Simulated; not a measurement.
# H on a two-dimensional sheet of SnO: a line through a two-coordinate scan, part 4 of 4

Aim: follow the energy of H on a two-dimensional sheet of SnO (4 atoms of substrate and one adsorbate in a 1 × 1 cell) along one coordinate, position of H5 along the second surface vector, from above Sn4, with the other held at position of H5 along the first surface vector, from above Sn4 = 0.000.

DFT PBE+D3(BJ), scalar-relativistic, plane waves, PAW.

## (7) Point (0/8, 4/8) of the map's two axes

input.yaml reads:

```yaml
crystal:
  lattice:
    - [3.8201629938, 0.0, 0.0]
    - [0.0, 3.8201629938, 0.0]
    - [0.0, 0.0, 19.4630415395]
  atoms:
    - { symbol: Sn, position: [0.75, 0.25, 0.205517724] }
    - { symbol: O, position: [0.25, 0.25, 0.2662235889] }
    - { symbol: O, position: [0.75, 0.75, 0.2662235889] }
    - { symbol: Sn, position: [0.25, 0.75, 0.3269294538] }
    - { symbol: H, position: [0.25, 1.25, 0.4553780313], spin: 1.0 }
basis:
  ecutwfc: 420
kpoints:
  mp_grid: { grid: [7, 7, 1] }
hamiltonian:
  xc: pbe
  pseudopotentials: { kind: paw, paw: { folder: soft_1 } }
  dispersion: d3bj
scf:
  occupations: { method: gaussian, width: 0.05 }
output:
  forces: true
  eigenvalues: true
  populations: true
magnetization:
  spin_polarized: true
efield:
  axis: 3
  dipole_correction: true
  ramp_width: 0.04
```

Launch:

```console
> dft run input.yaml --threads 1 --pin off --max-ram 3072MiB --backend cpu --events-out ev --progress --plain --runs-dir out
```

Output:

```text
Warning: RAYON_NUM_THREADS=1 ignored (pool sized by the plan → 1); use --threads N
Engine: dft, aarch64-unknown-linux-gnu
Pseudopotentials: kind: paw
Pseudopotential: Sn, paw, valence charge 14, recommended cutoff 420 eV (normal), <dir>
Pseudopotential: O, paw, valence charge 6, recommended cutoff 420 eV (normal), <dir>
Pseudopotential: H, paw, valence charge 1, recommended cutoff 420 eV (normal), <dir>
Functional definition: PBE
  parameter kappa = 0.804
  parameter beta = 0.06672455060314922
  exchange = pbe_x(kappa = kappa, mu = beta*pi^2/3)
  correlation = pbe_c(beta = beta)
Crystal: 5 atoms, lattice volume = 284.037 Å³
Basis set: ecut = 420 eV, 5561 PW (Γ), exchange–correlation on 54×54×270 points (8 copies of the dense FFT grid, shifted against one another)
Bands: 26, of which v1, the nominal top of the filled ones, is band 21 counted from 1 (20 counted from 0)
Symmetry: 4 space group operations
k-points: 16 of 49
Non-local potential: Sn, projectors of the file, l = 0: 2, l = 1: 2, l = 2: 2, l = 3: 1
Non-local potential: O, projectors of the file, l = 0: 2, l = 1: 2, l = 2: 1
Non-local potential: H, projectors of the file, l = 0: 2, l = 1: 1
PAW form: soft (Blöchl's): semilocal exchange-correlation on the pseudo side does not see the compensation charge
PAW one-centre angular grid: Sn, 590 points (default); XC on 64 Gauss nodes
PAW one-centre angular grid: O, 110 points (default); XC on 64 Gauss nodes
PAW one-centre angular grid: H, 110 points (default); XC on 64 Gauss nodes
Starting moments: Σ|m| = 1 μB on 1 of 5 sites
Initial wavefunctions: pseudopotential atomic-orbital guess
Functional: x = pbe(κ = 0.804, μ = 0.2195149727645171), c = pbe(β = 0.06672455060314922)
SCF iter   1: F=—  HF=-13201.729119 eV  |F-HF|=—  |Δ(HF+E_count)|=         —  Δρ=3.54e-2 (↑3.54e-2 ↓3.47e-2)  dr2=1.66e1  dr2_m=5.11e-3  M=1.000 μB ∫|m|=1.006 μB  β_m=1.00  ethr=3.10e-3  p=-0.000 e·Å  D=-1.87e-6 V/Å  ΔV_dip=0.00 eV  dr2_dipole=4.93e-5  V_vac-E_F(+/−)=5.81/5.81 eV  ⟨swp⟩=7.2  Hψ=4053  notcnv=0
efield: sawtooth ramp at fractional position 0.8104 (placed from the atoms, in the widest stretch of the axis that holds none; the zero of the levels goes with the place), width 0.0400; the density the first Hamiltonian is built on has a dipole p = -0.000 e·Å; the dipole correction subtracts the counter field D = -1.87e-6 V/Å, which shifts the + side's vacuum level by +0.00 eV against the − side's; the planar-averaged density in the ramp window peaks in size at 3.5e-6 e/Å³
preconditioner: auto → Resta (q_TF=auto, 1.976 Å⁻¹)  ε∞=1.6  [insulator: Δε(μ)=2.303 eV  Ē_g=18.175 eV  σ=0.050 eV  W_gap=1.00  n_scr=40 (ndim 8)  ℏωp=14.1 eV  f_vac=0.617  D(μ)=0.00/eV (n_scr^D=0)  ε∞_Penn≈1.6  vacuum switching on, ρ_ref=2.4e-2 e/Å³]
spin=Collinear: Resta preconditioning applied to the charge; magnetization (m = ρ↑ − ρ↓) channel mixes plain (no charge-response kernel on spin).
SCF iter   2: F=—  HF=-13197.824720 eV  |F-HF|=—  |Δ(HF+E_count)|=    3.90e0  Δρ=9.19e-3 (↑9.19e-3 ↓9.03e-3)  dr2=7.18e-1  dr2_m=2.51e-3  M=1.000 μB ∫|m|=1.014 μB  β_m=0.30  ethr=3.10e-3  p=0.001 e·Å  D=3.58e-4 V/Å  ΔV_dip=-0.01 eV  dr2_dipole=4.96e-3  V_vac-E_F(+/−)=4.50/4.51 eV  ⟨swp⟩=4.2  Hψ=2051  notcnv=0  defer=40  κ⁻¹=1.0e0(r=1)
SCF iter   3: F=—  HF=-13197.730002 eV  |F-HF|=—  |Δ(HF+E_count)|=   9.47e-2  Δρ=6.37e-3 (↑6.34e-3 ↓6.37e-3)  dr2=2.99e-1  dr2_m=9.09e-4  M=1.000 μB ∫|m|=1.014 μB  β_m=0.30  ethr=1.75e-3  p=-0.026 e·Å  D=-1.69e-2 V/Å  ΔV_dip=0.33 eV  dr2_dipole=2.59e-4  V_vac-E_F(+/−)=4.71/4.38 eV  ⟨swp⟩=2.1  Hψ=1205  notcnv=0  defer=40  κ⁻¹=7.0e-3(r=2)
SCF iter   4: F=—  HF=-13197.692854 eV  |F-HF|=—  |Δ(HF+E_count)|=   3.71e-2  Δρ=2.06e-3 (↑1.84e-3 ↓2.06e-3)  dr2=2.58e-2  dr2_m=3.46e-4  M=1.000 μB ∫|m|=1.014 μB  β_m=0.30  ethr=7.30e-4  p=-0.043 e·Å  D=-2.74e-2 V/Å  ΔV_dip=0.53 eV  dr2_dipole=2.45e-5  V_vac-E_F(+/−)=4.84/4.30 eV  ⟨swp⟩=2.6  Hψ=1454  notcnv=0  defer=40  κ⁻¹=4.5e-4(r=3)
SCF iter   5: F=—  HF=-13197.694384 eV  |F-HF|=—  |Δ(HF+E_count)|=   1.53e-3  Δρ=8.57e-4 (↑6.26e-4 ↓8.57e-4)  dr2=3.14e-3  dr2_m=2.61e-4  M=1.000 μB ∫|m|=1.014 μB  β_m=0.30  ethr=6.29e-5  p=-0.041 e·Å  D=-2.64e-2 V/Å  ΔV_dip=0.51 eV  dr2_dipole=3.53e-5  V_vac-E_F(+/−)=4.79/4.28 eV  ⟨swp⟩=2.6  Hψ=1242  notcnv=0  defer=40  κ⁻¹=1.5e-4(r=4)
SCF iter   6: F=—  HF=-13197.695593 eV  |F-HF|=—  |Δ(HF+E_count)|=   1.21e-3  Δρ=4.11e-4 (↑4.11e-4 ↓2.92e-4)  dr2=4.28e-4  dr2_m=1.60e-4  M=1.000 μB ∫|m|=1.015 μB  β_m=0.30  ethr=7.66e-6  p=-0.045 e·Å  D=-2.86e-2 V/Å  ΔV_dip=0.56 eV  dr2_dipole=1.91e-6  V_vac-E_F(+/−)=4.81/4.26 eV  ⟨swp⟩=2.0  Hψ=1079  notcnv=0  defer=40  κ⁻¹=7.4e-6(r=5)
SCF iter   7: F=—  HF=-13197.695958 eV  |F-HF|=—  |Δ(HF+E_count)|=   3.65e-4  Δρ=2.71e-4 (↑1.69e-4 ↓2.71e-4)  dr2=2.62e-4  dr2_m=1.04e-4  M=1.000 μB ∫|m|=1.015 μB  β_m=0.30  ethr=1.04e-6  p=-0.044 e·Å  D=-2.80e-2 V/Å  ΔV_dip=0.54 eV  dr2_dipole=1.13e-5  V_vac-E_F(+/−)=4.81/4.27 eV  ⟨swp⟩=3.0  Hψ=1463  notcnv=0  defer=40  κ⁻¹=1.8e-6(r=6)
SCF iter   8: F=—  HF=-13197.696014 eV  |F-HF|=—  |Δ(HF+E_count)|=   5.54e-5  Δρ=1.66e-4 (↑1.66e-4 ↓1.40e-4)  dr2=9.95e-6  dr2_m=5.95e-5  M=1.000 μB ∫|m|=1.016 μB  β_m=0.30  ethr=6.40e-7  p=-0.045 e·Å  D=-2.89e-2 V/Å  ΔV_dip=0.56 eV  dr2_dipole=1.82e-8  V_vac-E_F(+/−)=4.84/4.27 eV  ⟨swp⟩=2.1  Hψ=1031  notcnv=0  defer=40  κ⁻¹=1.3e-7(r=7)
SCF iter   9: F=—  HF=-13197.695963 eV  |F-HF|=—  |Δ(HF+E_count)|=   5.10e-5  Δρ=1.43e-4 (↑1.03e-4 ↓1.43e-4)  dr2=1.37e-5  dr2_m=3.85e-5  M=1.000 μB ∫|m|=1.016 μB  β_m=1.20  ethr=2.43e-8  p=-0.045 e·Å  D=-2.90e-2 V/Å  ΔV_dip=0.56 eV  dr2_dipole=7.48e-7  V_vac-E_F(+/−)=4.84/4.27 eV  ⟨swp⟩=2.7  Hψ=1640  notcnv=0  defer=40
Mixer restart at iter 9: flushing history
spin-set hold released at iteration 9 (site moments contracting): the magnetisation degrees of freedom join the quasi-Newton model from the next iteration; the mixer history was flushed
SCF iter  10: F=—  HF=-13197.696018 eV  |F-HF|=—  |Δ(HF+E_count)|=   5.55e-5  Δρ=2.55e-5 (↑1.81e-5 ↓2.55e-5)  dr2=1.46e-5  dr2_m=6.26e-7  M=1.000 μB ∫|m|=1.017 μB  β_m=0.34  ethr=2.43e-8  p=-0.046 e·Å  D=-2.92e-2 V/Å  ΔV_dip=0.57 eV  dr2_dipole=3.52e-6  V_vac-E_F(+/−)=4.85/4.28 eV  ⟨swp⟩=2.8  Hψ=1535  notcnv=0  defer=40
density mixer auto → msr1: gapped (density of states about μ 0.07 of a free-electron gas's, 40 screened modes)
SCF iter  11: F=—  HF=-13197.696021 eV  |F-HF|=—  |Δ(HF+E_count)|=   2.84e-6  Δρ=2.21e-5 (↑2.21e-5 ↓1.41e-5)  dr2=3.32e-6  dr2_m=5.05e-7  M=1.000 μB ∫|m|=1.017 μB  β_m=0.47  ethr=2.43e-8  p=-0.047 e·Å  D=-2.97e-2 V/Å  ΔV_dip=0.58 eV  dr2_dipole=3.44e-8  V_vac-E_F(+/−)=4.85/4.28 eV  ⟨swp⟩=2.0  Hψ=917  notcnv=0  defer=40
SCF iter  12: F=—  HF=-13197.696026 eV  |F-HF|=—  |Δ(HF+E_count)|=   4.89e-6  Δρ=1.55e-5 (↑8.92e-6 ↓1.55e-5)  dr2=1.96e-6  dr2_m=1.89e-7  M=1.000 μB ∫|m|=1.018 μB  β_m=0.48  ethr=8.10e-9  p=-0.047 e·Å  D=-2.98e-2 V/Å  ΔV_dip=0.58 eV  dr2_dipole=4.27e-7  V_vac-E_F(+/−)=4.86/4.28 eV  ⟨swp⟩=2.5  Hψ=1372  notcnv=0  defer=40
SCF iter  13: F=—  HF=-13197.696027 eV  |F-HF|=—  |Δ(HF+E_count)|=   1.10e-6  Δρ=6.86e-6 (↑6.86e-6 ↓4.27e-6)  dr2=1.08e-7  dr2_m=5.70e-8  M=1.000 μB ∫|m|=1.018 μB  β_m=0.60  ethr=4.79e-9  p=-0.047 e·Å  D=-3.00e-2 V/Å  ΔV_dip=0.58 eV  dr2_dipole=8.74e-10  V_vac-E_F(+/−)=4.86/4.28 eV  ⟨swp⟩=2.1  Hψ=1042  notcnv=0  defer=40
iter 14 did not close the SCF: its close was put off for a magnetic moment that had not settled (scf_convergence_deferred on its scf_iter line)
SCF iter  14: F=-13197.696027 eV  HF=-13197.696027 eV  |F-HF|=6.01e-8  |Δ(HF+E_count)|=   2.68e-7  Δρ=3.70e-6 (↑1.83e-6 ↓3.70e-6)  dr2=7.49e-8  dr2_m=8.79e-9  M=1.000 μB ∫|m|=1.018 μB  β_m=0.54  ethr=2.44e-10  p=-0.047 e·Å  D=-3.00e-2 V/Å  ΔV_dip=0.58 eV  dr2_dipole=8.95e-9  V_vac-E_F(+/−)=4.86/4.28 eV  ⟨swp⟩=13.7  Hψ=4146  notcnv=0
iter 15 did not close the SCF: its close was put off for a magnetic moment that had not settled (scf_convergence_deferred on its scf_iter line)
SCF iter  15: F=-13197.696027 eV  HF=-13197.696027 eV  |F-HF|=2.55e-9  |Δ(HF+E_count)|=   3.94e-9  Δρ=1.24e-6 (↑1.24e-6 ↓8.68e-7)  dr2=3.43e-9  dr2_m=2.45e-9  M=1.000 μB ∫|m|=1.018 μB  β_m=0.59  ethr=1.83e-10  p=-0.047 e·Å  D=-3.00e-2 V/Å  ΔV_dip=0.58 eV  dr2_dipole=2.09e-11  V_vac-E_F(+/−)=4.86/4.28 eV  ⟨swp⟩=3.5  Hψ=2891  notcnv=0
SCF iter  16: F=-13197.696027 eV  HF=-13197.696027 eV  |F-HF|=6.73e-11  |Δ(HF+E_count)|=   4.99e-9  Δρ=4.21e-7 (↑4.21e-7 ↓4.15e-7)  dr2=7.12e-10  dr2_m=2.78e-10  M=1.000 μB ∫|m|=1.018 μB  ethr=8.37e-12  p=-0.047 e·Å  D=-3.00e-2 V/Å  ΔV_dip=0.58 eV  dr2_dipole=4.72e-12  V_vac-E_F(+/−)=4.86/4.28 eV  ⟨swp⟩=1.8  Hψ=2391  notcnv=0
SCF 1 converged in 16 iterations: F = -13197.696027 eV  dr2 = 7.12e-10
SCF converged after 16 iterations
Magnetization: 1.0000 μB (21.0000 up, 20.0000 down)
Absolute magnetization: 1.0155 μB (∫|ρ↑−ρ↓|, with the PAW one-centre terms)
Spin contamination: 0.0032 ħ² per cell (⟨S²⟩ above its minimum at these occupations)
Per-site moments (μB) at R_I (Å): [(0.0006459438762063264, 0.9264645915075692), (0.02664387209844958, 0.9264645915075692), (0.029247311757922567, 0.9264645915075692), (0.030681403315198166, 0.9264645915075694), (0.8096738141095813, 1.297796806754231)]
Free energy (F): -13197.696027 eV
Harris-Foulkes:  -13197.696027 eV  (|F-HF|=6.73e-11)
Internal energy: -13197.696027 eV  (E = F + TS)
E sigma→0 (E₀):  -13197.696027 eV
Fermi energy:    -0.919145 eV
Dipole field:    D = -0.030026 V/Å  (p = -0.047131 e·Å, saw-weighted, corrected)
Work function:   Φ+ = 4.8618 eV   Φ− = 4.2775 eV
Levels:          The Fermi level and band energies are counted from a zero that moves with the ramp; work functions are not
--- Per-component energies (eV) ---
  E_band       = -610.189957
  E_kinetic    = 682.391823
  E_local      = -23965.668453  (includes V_loc(G=0)·N_el)
  E_nonlocal   = 395.538959
  E_hartree    = 11681.412240
  E_xc         = -401.759661
  E_vxc        = -351.610191  (∫ρ·V_xc dr)
  E_paw        = -9063.592616  (= ΣΔE_a)
  E_vpaw       = -732.240114  (= ΣTr[D̂ρ^β])
  E_aug_tail   = 0.001361  (compensation charges beyond the density's cutoff)
  E_efield     = 0.000708  (sawtooth field / dipole correction)
  E_vefield    = -1.426879  (∫n·V_field dr)
  E_ewald      = 7474.582471
  E_disp       = -0.602858  (pairwise vdW)
  E_smearing   = -0.000000  (= −TS)
  E_closure    = 0.000000  (closes the sum)
  Σ components = -13197.696027   (vs F -13197.696027, Δ=0.00e0)
--- Forces (eV/Å), atoms counted from 1 ---
  atom   1  Sn     0.00000000     0.00000000     0.04201031
  atom   2  O     -0.00000000     0.00000000    -0.04019824
  atom   3  O     -0.00000000     0.00000000    -0.00701050
  atom   4  Sn     0.00000000     0.00000000     0.14135425
  atom   5  H     -0.00000000     0.00000000    -0.13613743
  max |Σ_I F_I| component: 1.84e-5 eV/Å
--- Band table (eV; the first three rows and the last of 32) ---
  k-point 0 ↑: bands = ["-22.6050", "-22.2434", "-22.2026", "-22.2008", "-22.1922", "-22.1568", "-22.1566", "-22.1253", "-22.1203", "-22.1175", "-20.6849", "-18.1904", "-8.9413", "-6.6768", "-6.6755", "-5.9463", "-4.1255", "-3.9692", "-3.6976", "-3.6962", "-1.6923", "1.1536", "1.8529", "3.2754", "3.5937", "3.5945"]
  k-point 1 ↑: bands = ["-22.5956", "-22.2443", "-22.2052", "-22.2018", "-22.1958", "-22.1824", "-22.1547", "-22.1497", "-22.1207", "-22.1104", "-20.5225", "-18.2855", "-8.8877", "-6.6770", "-6.5502", "-6.1121", "-4.4606", "-4.1074", "-3.8739", "-3.4086", "-1.6965", "1.5637", "2.1933", "2.8610", "3.5086", "3.7729"]
  k-point 2 ↑: bands = ["-22.5696", "-22.3376", "-22.2115", "-22.2038", "-22.1995", "-22.1955", "-22.1482", "-22.1334", "-22.1233", "-22.1058", "-20.1117", "-18.5715", "-8.7095", "-6.7883", "-6.5220", "-6.1868", "-4.7861", "-4.3468", "-4.1888", "-3.1023", "-1.8629", "1.7961", "2.2317", "3.0582", "3.1555", "4.1924"]
  k-point 15 ↓: bands = ["-22.5281", "-22.5135", "-22.2163", "-22.1843", "-22.1826", "-22.1500", "-22.1058", "-22.1034", "-22.1016", "-22.0749", "-19.0966", "-18.9662", "-9.4050", "-9.2692", "-6.0064", "-5.7776", "-3.2732", "-3.0397", "-2.7884", "-2.5665", "0.2245", "1.1950", "1.8236", "3.2010", "3.8672", "4.7839"]
--- Löwdin populations: 5 sites ---
  site symbol       q [e]    m [muB]
     0     Sn     13.1675     0.0051
     1      O      6.7646     0.0286
     2      O      6.7648     0.0293
     3     Sn     13.1493     0.0469
     4      H      1.0270     0.8863
  spilling = 0.003094 (of n_electrons = 41.000000)
```

It took 40 s on 1 thread of Arm Neoverse V1, shared host; peak memory 0.5 GiB.

This gives gap on the mesh 1.39 eV; ionisation potential 5.55 eV (top face), 4.97 eV (bottom face); electron affinity 4.17 eV (top face), 3.58 eV (bottom face); dipole along +c -0.047 e·Å per cell.

## (8) The line in numbers

This closing draws on all 4 parts.

| position of H5 along the second surface vector, from above Sn4 | step | energy (meV) | slope (meV per unit fraction) | band gap on the k-mesh (eV) | dipole moment (e·Å) |
| --- | --- | --- | --- | --- | --- |
| 0.000 | 3 | 15.3 | 0 | 0.95 | −0.119 |
| 0.125 | 4 | 4.6 | −117 | 1.09 | −0.112 |
| 0.250 | 5 | 0.0 | 67 | 1.25 | −0.092 |
| 0.375 | 6 | 17.5 | 168 | 1.41 | −0.063 |
| 0.500 | 7 | 30.0 | 0 | 1.39 | −0.047 |
| 0.625 | – | 17.5 | −168 | 1.41 | −0.063 |
| 0.750 | – | 0.0 | −67 | 1.25 | −0.092 |
| 0.875 | – | 4.6 | 117 | 1.09 | −0.112 |

Energies count from the lowest point of the line. Rows without a step come from runs not printed here or follow by symmetry. Slopes come from the forces (and the stress, where the cell changes), not from differences of energies.

**Reading.** Along the line the energy is lowest at 0.250. The line crosses 2 dips, all of one depth. Energies and slopes round the minimum, fitted together, put the minimum at 0.2119, with a curvature of about 1800 meV per (unit fraction)². The highest point computed, at 0.500, lies 30.0 meV above the lowest. This is one cut through a surface in two coordinates; the map's lowest point lies off it. The host is rigid and the atom is kept to this plane, so wells and barriers of the map are not those of diffusion.

These are semilocal Kohn-Sham gaps, which aren't the measured quantity. Such gaps usually fall short of the measured ones.
